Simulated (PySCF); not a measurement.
**Bi (quartet) at other levels of theory**

What do other methods print for Bi (quartet)?

Method: method and basis as typed in the scripts; program: PySCF 2.14.0.

3 further runs of the same task are left out: 2 for a known fault of the program, 1 that didn't finish.

### 1 The atom

Bi (quartet): 1 atom, charge 0, spin multiplicity 4.

### 2 The run that the others are compared with

Input file input.py:

```python
from pyscf import gto, scf, mp

mol = gto.M(
    atom='Bi 0 0 0',
    basis='x2c-svpall',
    charge=0,
    spin=3,
    symmetry=True,
    verbose=4,
)
mf = scf.UHF(mol)
mf = mf.sfx2c1e()
mf.kernel()
mp.MP2(mf, frozen=34).kernel()
mf.dip_moment()
print('orbital energies (hartree):', [e[max(0, n-3):n+3].round(4) for e, n in zip(mf.mo_energy, mol.nelec)])
```

On the command line:

```sh
> python input.py
```

Output, shortened:

```text
[lines on the frontier levels of each cycle are left out]
PySCF version 2.14.0

[INPUT] verbose = 4
[INPUT] num. atoms = 1
[INPUT] num. electrons = 83
[INPUT] charge = 0
[INPUT] spin (= nelec alpha-beta = 2S) = 3
[INPUT] symmetry True subgroup None
[INPUT] Mole.unit = angstrom
[INPUT] Symbol           X                Y                Z      unit          X                Y                Z       unit  Magmom
[INPUT]  1 Bi     0.000000000000   0.000000000000   0.000000000000 AA    0.000000000000   0.000000000000   0.000000000000 Bohr   0.0

nuclear repulsion = 0
point group symmetry = SO3
symmetry origin: [0. 0. 0.]
symmetry axis x: [1. 0. 0.]
symmetry axis y: [0. 1. 0.]
symmetry axis z: [0. 0. 1.]
num. orbitals of irrep s+0 = 7
num. orbitals of irrep p-1 = 7
num. orbitals of irrep p+0 = 7
num. orbitals of irrep p+1 = 7
num. orbitals of irrep d-2 = 4
num. orbitals of irrep d-1 = 4
num. orbitals of irrep d+0 = 4
num. orbitals of irrep d+1 = 4
num. orbitals of irrep d+2 = 4
num. orbitals of irrep f-3 = 2
num. orbitals of irrep f-2 = 2
num. orbitals of irrep f-1 = 2
num. orbitals of irrep f+0 = 2
num. orbitals of irrep f+1 = 2
num. orbitals of irrep f+2 = 2
num. orbitals of irrep f+3 = 2
number of shells = 4
number of NR pGTOs = 182
number of NR cGTOs = 62
basis = x2c-svpall
ecp = {}

******** <class 'pyscf.x2c.sfx2c1e.sfX2C1eSymAdaptedUHF'> ********
method = sfX2C1eSymAdaptedUHF
initial guess = minao
damping factor = 0
level_shift factor = 0
DIIS = <class 'pyscf.scf.diis.CDIIS'>
diis_start_cycle = 1
diis_space = 8
diis_damp = 0
SCF conv_tol = 1e-09
SCF conv_tol_grad = None
SCF max_cycles = 50
direct_scf = True
direct_scf_tol = 1e-13
number electrons alpha = 43  beta = 40

******** <class 'pyscf.x2c.sfx2c1e.SpinFreeX2CHelper'> ********
approx = 1e
xuncontract = 1
Freeze 0 electrons in irreps []
    83 free electrons in irreps s+0 p-1 p+0 p+1 d-2 d-1 d+0 d+1 d+2 f-3 f-2 f-1 f+0 f+1 f+2 f+3
Set gradient conv threshold to 3.16228e-05
init E= -21532.0381463428

cycle= 1 E= -21532.6406762324  delta_E= -0.603  |g|= 0.087  |ddm|= 1.09
cycle= 2 E= -21532.6479595122  delta_E= -0.00728  |g|= 0.0271  |ddm|= 0.294
cycle= 3 E= -21532.6484812059  delta_E= -0.000522  |g|= 0.0101  |ddm|= 0.0766
cycle= 4 E= -21532.6485108483  delta_E= -2.96e-05  |g|= 0.00121  |ddm|= 0.0141
cycle= 5 E= -21532.6485115659  delta_E= -7.18e-07  |g|= 0.000166  |ddm|= 0.00249
cycle= 6 E= -21532.6485116019  delta_E= -3.6e-08  |g|= 4.17e-05  |ddm|= 0.00109
cycle= 7 E= -21532.6485116047  delta_E= -2.87e-09  |g|= 2.9e-06  |ddm|= 0.000398
cycle= 8 E= -21532.6485116047  delta_E= 7.28e-12  |g|= 2.52e-07  |ddm|= 2.26e-05
Extra cycle  E= -21532.6485116047  delta_E=    0  |g|= 6.36e-08  |ddm|= 7.72e-07
converged SCF energy = -21532.6485116047  <S^2> = 3.7567469  2S+1 = 4.003372

******** <class 'pyscf.mp.ump2.UMP2'> ********
nocc = (np.int64(9), np.int64(6)), nmo = (28, 28)
frozen orbitals 34
E(UMP2) = -21532.9454867621  E_corr = -0.296975157377843
E(SCS-UMP2) = -21532.9077475325  E_corr = -0.259235927812907
E_corr(same-spin) = -0.112077993508275
E_corr(oppo-spin) = -0.184897163869568
Dipole moment(X, Y, Z, Debye):  0.00000,  0.00000,  0.00000
orbital energies (hartree): [array([-0.3164, -0.3164, -0.3164,  0.3341,  0.4584,  0.4584]), array([-1.2936, -1.2936, -0.5721,  0.0507,  0.0507,  0.0507])]
```

Run time: 3.3 s. Hardware: 1 thread, shared host.

Base result: E(SCF) = -21532.648512 Eh, 8 cycles, E(MP2) − E(SCF) = -0.29698 Eh, ⟨S²⟩ = 3.757.

The quartet is typed in the script; nothing here shows that it is the ground state.

### 3 Slater, (UKS)

Edit 1 changes functional: none (Hartree–Fock) → slater,; SCF type: UHF → UKS; step after the SCF: mp2 → analyze.

Input file input.py:

```python
from pyscf import gto, dft

mol = gto.M(
    atom='Bi 0 0 0',
    basis='x2c-svpall',
    charge=0,
    spin=3,
    symmetry=True,
    verbose=4,
)
mf = dft.UKS(mol, xc='slater,')
mf = mf.sfx2c1e()
mf.kernel()
mf.analyze()
print('orbital energies (hartree):', [e[max(0, n-3):n+3].round(4) for e, n in zip(mf.mo_energy, mol.nelec)])
```

On the command line:

```sh
> python input.py
```

Output:

```text
[lines on the frontier levels of each cycle are left out]
[... 40 set-up lines left out, the same as in an earlier log ...]
******** <class 'pyscf.x2c.sfx2c1e.sfX2C1eSymAdaptedUKS'> ********
method = sfX2C1eSymAdaptedUKS
[... 13 set-up lines left out, the same as in an earlier log ...]
XC library pyscf.dft.libxc version 7.0.0
    S. Lehtola, C. Steigemann, M. J.T. Oliveira, and M. A.L. Marques.,  SoftwareX 7, 1–5 (2018)
XC functionals = slater,
    P. A. M. Dirac.,  Math. Proc. Cambridge Philos. Soc. 26, 376 (1930)
    F. Bloch.,  Z. Phys. 57, 545 (1929)
radial grids:
    Treutler-Ahlrichs [JCP 102, 346 (1995); DOI:10.1063/1.469408] (M4) radial grids
[... 1 set-up line left out, the same as in an earlier log ...]
becke partition: Becke, JCP 88, 2547 (1988); DOI:10.1063/1.454033
pruning grids: <function nwchem_prune>
grids dens level: 3
symmetrized grids: True
atomic radii adjust function: <function treutler_atomic_radii_adjust>
small_rho_cutoff = 0
[... 7 set-up lines left out, the same as in an earlier log ...]
tot grids = 23448
init E= -21516.8096078719

cycle= 1 E= -21517.2122646846  delta_E= -0.403  |g|= 0.0855  |ddm|= 1.16
cycle= 2 E= -21517.2142164564  delta_E= -0.00195  |g|= 0.0492  |ddm|= 0.253
cycle= 3 E= -21517.2147640022  delta_E= -0.000548  |g|= 0.00806  |ddm|= 0.079
cycle= 4 E= -21517.2147872113  delta_E= -2.32e-05  |g|= 0.00118  |ddm|= 0.0217
cycle= 5 E= -21517.2147879058  delta_E= -6.94e-07  |g|= 2.3e-05  |ddm|= 0.003
cycle= 6 E= -21517.2147879061  delta_E= -3.2e-10  |g|= 3.53e-07  |ddm|= 9.38e-05
Extra cycle  E= -21517.2147879061  delta_E=    0  |g|= 2.62e-07  |ddm|= 1.91e-06
converged SCF energy = -21517.2147879061  <S^2> = 3.7530016  2S+1 = 4.0015005
**** SCF Summaries ****
Total Energy =                      -21517.214787906072161
Nuclear Repulsion Energy =               0.000000000000000
One-electron Energy =               -29437.906759304569277
Two-electron Energy =                 7920.691971398498936
Two-electron Coulomb Energy =         8302.766172041718164
DFT Exchange-Correlation Energy =     -382.074200643219626
TODO: total wave-function symmetry for SO3
alpha occupancy for each irrep:    s+0  p-1  p+0  p+1  d-2  d-1  d+0  d+1  d+2  f-3  f-2  f-1  f+0  f+1  f+2  f+3
                                    12    0    0    0    0    0    0    0    0    0    0    0    0    0    0    0
beta  occupancy for each irrep:    s+0  p-1  p+0  p+1  d-2  d-1  d+0  d+1  d+2  f-3  f-2  f-1  f+0  f+1  f+2  f+3
                                    12    0    0    0    0    0    0    0    0    0    0    0    0    0    0    0
**** MO energy ****
alpha MO #1 (s+0 #1), energy= -3316.42435534233 occ= 1
alpha MO #2 (s+0 #2), energy= -595.689543847936 occ= 1
alpha MO #3 (p-1 #1), energy= -512.488169005154 occ= 1
alpha MO #4 (p+0 #1), energy= -512.488169005175 occ= 1
alpha MO #5 (p+1 #1), energy= -512.488169005165 occ= 1
alpha MO #6 (s+0 #3), energy= -143.703077493208 occ= 1
alpha MO #7 (p-1 #2), energy= -119.814021963921 occ= 1
alpha MO #8 (p+0 #2), energy= -119.814021963959 occ= 1
alpha MO #9 (p+1 #2), energy= -119.81402196398 occ= 1
alpha MO #10 (d-2 #1), energy= -94.5174099280793 occ= 1
alpha MO #11 (d-1 #1), energy= -94.5174099280696 occ= 1
alpha MO #12 (d+0 #1), energy= -94.5174099280553 occ= 1
alpha MO #13 (d+1 #1), energy= -94.5174099280539 occ= 1
alpha MO #14 (d+2 #1), energy= -94.5174099280923 occ= 1
alpha MO #15 (s+0 #4), energy= -32.8522924086785 occ= 1
alpha MO #16 (p-1 #3), energy= -24.9757257771033 occ= 1
alpha MO #17 (p+0 #3), energy= -24.9757257770537 occ= 1
alpha MO #18 (p+1 #3), energy= -24.9757257770617 occ= 1
alpha MO #19 (d-1 #2), energy= -15.6212845375794 occ= 1
alpha MO #20 (d+1 #2), energy= -15.6212845375389 occ= 1
alpha MO #21 (d+2 #2), energy= -15.621284537741 occ= 1
alpha MO #22 (d-2 #2), energy= -15.6212845371223 occ= 1
alpha MO #23 (d+0 #2), energy= -15.6212845374788 occ= 1
alpha MO #24 (s+0 #5), energy= -5.69123873870645 occ= 1
alpha MO #25 (f-3 #1), energy= -5.48123473853072 occ= 1
alpha MO #26 (f-2 #1), energy= -5.48123473850792 occ= 1
alpha MO #27 (f-1 #1), energy= -5.48123473853944 occ= 1
alpha MO #28 (f+0 #1), energy= -5.48123473851655 occ= 1
alpha MO #29 (f+1 #1), energy= -5.48123473852505 occ= 1
alpha MO #30 (f+2 #1), energy= -5.4812347385143 occ= 1
alpha MO #31 (f+3 #1), energy= -5.48123473852877 occ= 1
alpha MO #32 (p-1 #4), energy= -3.46000016299577 occ= 1
alpha MO #33 (p+0 #4), energy= -3.46000016299686 occ= 1
alpha MO #34 (p+1 #4), energy= -3.46000016301158 occ= 1
alpha MO #35 (d-1 #3), energy= -0.923893448518314 occ= 1
alpha MO #36 (d+0 #3), energy= -0.923893448552254 occ= 1
alpha MO #37 (d-2 #3), energy= -0.923893448320889 occ= 1
alpha MO #38 (d+1 #3), energy= -0.923893448251889 occ= 1
alpha MO #39 (d+2 #3), energy= -0.923893448395279 occ= 1
alpha MO #40 (s+0 #6), energy= -0.508783539664915 occ= 1
alpha MO #41 (p-1 #5), energy= -0.159297546175948 occ= 1
alpha MO #42 (p+0 #5), energy= -0.159297546074589 occ= 1
alpha MO #43 (p+1 #5), energy= -0.159297546100009 occ= 1
alpha MO #44 (s+0 #7), energy= 0.17635175775027 occ= 0
alpha MO #45 (d-2 #4), energy= 0.310490238062617 occ= 0
alpha MO #46 (d-1 #4), energy= 0.310490238220023 occ= 0
alpha MO #47 (d+0 #4), energy= 0.310490238255729 occ= 0
alpha MO #48 (d+1 #4), energy= 0.310490237667199 occ= 0
alpha MO #49 (d+2 #4), energy= 0.310490238172517 occ= 0
alpha MO #50 (p-1 #6), energy= 0.371903655677991 occ= 0
alpha MO #51 (p+0 #6), energy= 0.371903655753489 occ= 0
alpha MO #52 (p+1 #6), energy= 0.371903655738501 occ= 0
alpha MO #53 (f-2 #2), energy= 1.58153367849376 occ= 0
alpha MO #54 (f-1 #2), energy= 1.58153367849517 occ= 0
alpha MO #55 (f+2 #2), energy= 1.58153367849557 occ= 0
alpha MO #56 (f-3 #2), energy= 1.58153367850163 occ= 0
alpha MO #57 (f+0 #2), energy= 1.5815336785097 occ= 0
alpha MO #58 (f+1 #2), energy= 1.58153367851776 occ= 0
alpha MO #59 (f+3 #2), energy= 1.58153367850225 occ= 0
alpha MO #60 (p-1 #7), energy= 3.82039748853485 occ= 0
alpha MO #61 (p+0 #7), energy= 3.82039748852882 occ= 0
alpha MO #62 (p+1 #7), energy= 3.82039748854999 occ= 0
beta  MO #1 (s+0 #1), energy= -3316.42300868679 occ= 1
beta  MO #2 (s+0 #2), energy= -595.689021275585 occ= 1
beta  MO #3 (p-1 #1), energy= -512.487255732197 occ= 1
beta  MO #4 (p+0 #1), energy= -512.487255732218 occ= 1
beta  MO #5 (p+1 #1), energy= -512.487255732208 occ= 1
beta  MO #6 (s+0 #3), energy= -143.70227440409 occ= 1
beta  MO #7 (p-1 #2), energy= -119.813128710663 occ= 1
beta  MO #8 (p+0 #2), energy= -119.813128710702 occ= 1
beta  MO #9 (p+1 #2), energy= -119.813128710722 occ= 1
beta  MO #10 (d-2 #1), energy= -94.5166369691637 occ= 1
beta  MO #11 (d-1 #1), energy= -94.516636969154 occ= 1
beta  MO #12 (d+0 #1), energy= -94.5166369691397 occ= 1
beta  MO #13 (d+1 #1), energy= -94.5166369691383 occ= 1
beta  MO #14 (d+2 #1), energy= -94.5166369691767 occ= 1
beta  MO #15 (s+0 #4), energy= -32.8509974346986 occ= 1
beta  MO #16 (p-1 #3), energy= -24.9743056314629 occ= 1
beta  MO #17 (p+0 #3), energy= -24.9743056314133 occ= 1
beta  MO #18 (p+1 #3), energy= -24.9743056314212 occ= 1
beta  MO #19 (d-2 #2), energy= -15.6197110668635 occ= 1
beta  MO #20 (d-1 #2), energy= -15.6197110673207 occ= 1
beta  MO #21 (d+0 #2), energy= -15.6197110672201 occ= 1
beta  MO #22 (d+1 #2), energy= -15.6197110672802 occ= 1
beta  MO #23 (d+2 #2), energy= -15.6197110674822 occ= 1
beta  MO #24 (s+0 #5), energy= -5.68769314185992 occ= 1
beta  MO #25 (f-3 #1), energy= -5.47949745614108 occ= 1
beta  MO #26 (f-2 #1), energy= -5.47949745611839 occ= 1
beta  MO #27 (f-1 #1), energy= -5.47949745614994 occ= 1
beta  MO #28 (f+0 #1), energy= -5.47949745612705 occ= 1
beta  MO #29 (f+1 #1), energy= -5.47949745613555 occ= 1
beta  MO #30 (f+2 #1), energy= -5.47949745612478 occ= 1
beta  MO #31 (f+3 #1), energy= -5.47949745613912 occ= 1
beta  MO #32 (p-1 #4), energy= -3.45547887866916 occ= 1
beta  MO #33 (p+0 #4), energy= -3.45547887867051 occ= 1
beta  MO #34 (p+1 #4), energy= -3.45547887868471 occ= 1
beta  MO #35 (d-2 #3), energy= -0.908893775951053 occ= 1
beta  MO #36 (d-1 #3), energy= -0.908893776153133 occ= 1
beta  MO #37 (d+0 #3), energy= -0.908893776182322 occ= 1
beta  MO #38 (d+1 #3), energy= -0.908893775876451 occ= 1
beta  MO #39 (d+2 #3), energy= -0.908893776023058 occ= 1
beta  MO #40 (s+0 #6), energy= -0.437941121795446 occ= 1
beta  MO #41 (p-1 #5), energy= -0.0671200515139567 occ= 0
beta  MO #42 (p+0 #5), energy= -0.0671200514135077 occ= 0
beta  MO #43 (p+1 #5), energy= -0.0671200514432022 occ= 0
beta  MO #44 (s+0 #7), energy= 0.259723698136329 occ= 0
beta  MO #45 (d-2 #4), energy= 0.408721427348107 occ= 0
beta  MO #46 (d+1 #4), energy= 0.408721426943839 occ= 0
beta  MO #47 (d+2 #4), energy= 0.408721427454269 occ= 0
beta  MO #48 (d-1 #4), energy= 0.408721427511379 occ= 0
beta  MO #49 (d+0 #4), energy= 0.408721427540077 occ= 0
beta  MO #50 (p-1 #6), energy= 0.446408471009638 occ= 0
beta  MO #51 (p+0 #6), energy= 0.446408471084435 occ= 0
beta  MO #52 (p+1 #6), energy= 0.446408471071329 occ= 0
beta  MO #53 (f-3 #2), energy= 1.60077867922306 occ= 0
beta  MO #54 (f-2 #2), energy= 1.60077867921459 occ= 0
beta  MO #55 (f-1 #2), energy= 1.60077867921519 occ= 0
beta  MO #56 (f+0 #2), energy= 1.60077867923003 occ= 0
beta  MO #57 (f+1 #2), energy= 1.60077867923861 occ= 0
beta  MO #58 (f+2 #2), energy= 1.60077867921629 occ= 0
beta  MO #59 (f+3 #2), energy= 1.60077867922368 occ= 0
beta  MO #60 (p-1 #7), energy= 3.84736974300127 occ= 0
beta  MO #61 (p+0 #7), energy= 3.8473697429949 occ= 0
beta  MO #62 (p+1 #7), energy= 3.84736974301649 occ= 0
 ** Mulliken pop alpha/beta on meta-lowdin orthogonal AOs **
 ** Mulliken pop       alpha | beta **
pop of  0 Bi 1s        1.00000 | 1.00000
pop of  0 Bi 2s        1.00000 | 1.00000
pop of  0 Bi 3s        1.00000 | 1.00000
pop of  0 Bi 4s        1.00000 | 1.00000
pop of  0 Bi 5s        0.99996 | 0.99996
pop of  0 Bi 6s        0.99920 | 0.99562
pop of  0 Bi 7s        0.00084 | 0.00442
pop of  0 Bi 2px       1.00000 | 1.00000
pop of  0 Bi 2py       1.00000 | 1.00000
pop of  0 Bi 2pz       1.00000 | 1.00000
pop of  0 Bi 3px       1.00000 | 1.00000
pop of  0 Bi 3py       1.00000 | 1.00000
pop of  0 Bi 3pz       1.00000 | 1.00000
pop of  0 Bi 4px       0.99998 | 0.99998
pop of  0 Bi 4py       0.99998 | 0.99998
pop of  0 Bi 4pz       0.99998 | 0.99998
pop of  0 Bi 5px       0.99997 | 0.99993
pop of  0 Bi 5py       0.99997 | 0.99993
pop of  0 Bi 5pz       0.99997 | 0.99993
pop of  0 Bi 6px       0.99998 | 0.00003
pop of  0 Bi 6py       0.99998 | 0.00003
pop of  0 Bi 6pz       0.99998 | 0.00003
pop of  0 Bi 7px       0.00001 | 0.00001
pop of  0 Bi 7py       0.00001 | 0.00001
pop of  0 Bi 7pz       0.00001 | 0.00001
pop of  0 Bi 8px       0.00005 | 0.00005
pop of  0 Bi 8py       0.00005 | 0.00005
pop of  0 Bi 8pz       0.00005 | 0.00005
pop of  0 Bi 3dxy      1.00000 | 1.00000
pop of  0 Bi 3dyz      1.00000 | 1.00000
pop of  0 Bi 3dz^2     1.00000 | 1.00000
pop of  0 Bi 3dxz      1.00000 | 1.00000
pop of  0 Bi 3dx2-y2    1.00000 | 1.00000
pop of  0 Bi 4dxy      1.00000 | 1.00000
pop of  0 Bi 4dyz      1.00000 | 1.00000
pop of  0 Bi 4dz^2     1.00000 | 1.00000
pop of  0 Bi 4dxz      1.00000 | 1.00000
pop of  0 Bi 4dx2-y2    1.00000 | 1.00000
pop of  0 Bi 5dxy      0.99931 | 0.99992
pop of  0 Bi 5dyz      0.99931 | 0.99992
pop of  0 Bi 5dz^2     0.99931 | 0.99992
pop of  0 Bi 5dxz      0.99931 | 0.99992
pop of  0 Bi 5dx2-y2    0.99931 | 0.99992
pop of  0 Bi 6dxy      0.00070 | 0.00008
pop of  0 Bi 6dyz      0.00070 | 0.00008
pop of  0 Bi 6dz^2     0.00070 | 0.00008
pop of  0 Bi 6dxz      0.00070 | 0.00008
pop of  0 Bi 6dx2-y2    0.00070 | 0.00008
pop of  0 Bi 4f-3      0.99997 | 0.99997
pop of  0 Bi 4f-2      0.99997 | 0.99997
pop of  0 Bi 4f-1      0.99997 | 0.99997
pop of  0 Bi 4f+0      0.99997 | 0.99997
pop of  0 Bi 4f+1      0.99997 | 0.99997
pop of  0 Bi 4f+2      0.99997 | 0.99997
pop of  0 Bi 4f+3      0.99997 | 0.99997
pop of  0 Bi 5f-3      0.00003 | 0.00003
pop of  0 Bi 5f-2      0.00003 | 0.00003
pop of  0 Bi 5f-1      0.00003 | 0.00003
pop of  0 Bi 5f+0      0.00003 | 0.00003
pop of  0 Bi 5f+1      0.00003 | 0.00003
pop of  0 Bi 5f+2      0.00003 | 0.00003
pop of  0 Bi 5f+3      0.00003 | 0.00003
In total            43.00000 | 40.00000
 ** Mulliken atomic charges   ( Nelec_alpha | Nelec_beta ) **
charge of  0Bi =     -0.00000  (    43.00000     40.00000 )
Dipole moment(X, Y, Z, Debye):  0.00000,  0.00000,  0.00000
orbital energies (hartree): [array([-0.1593, -0.1593, -0.1593,  0.1764,  0.3105,  0.3105]), array([-0.9089, -0.9089, -0.4379, -0.0671, -0.0671, -0.0671])]
```

Run time: 3.8 s. Hardware: 1 thread, shared host.

The functional (slater,) was meant as a poor choice, so the numbers below may not describe Bi (quartet) as the base run means it. Result: E(SCF) = -21517.214788 Eh, 6 cycles, ⟨S²⟩ = 3.753.

(Continued in part 2 of 2.)
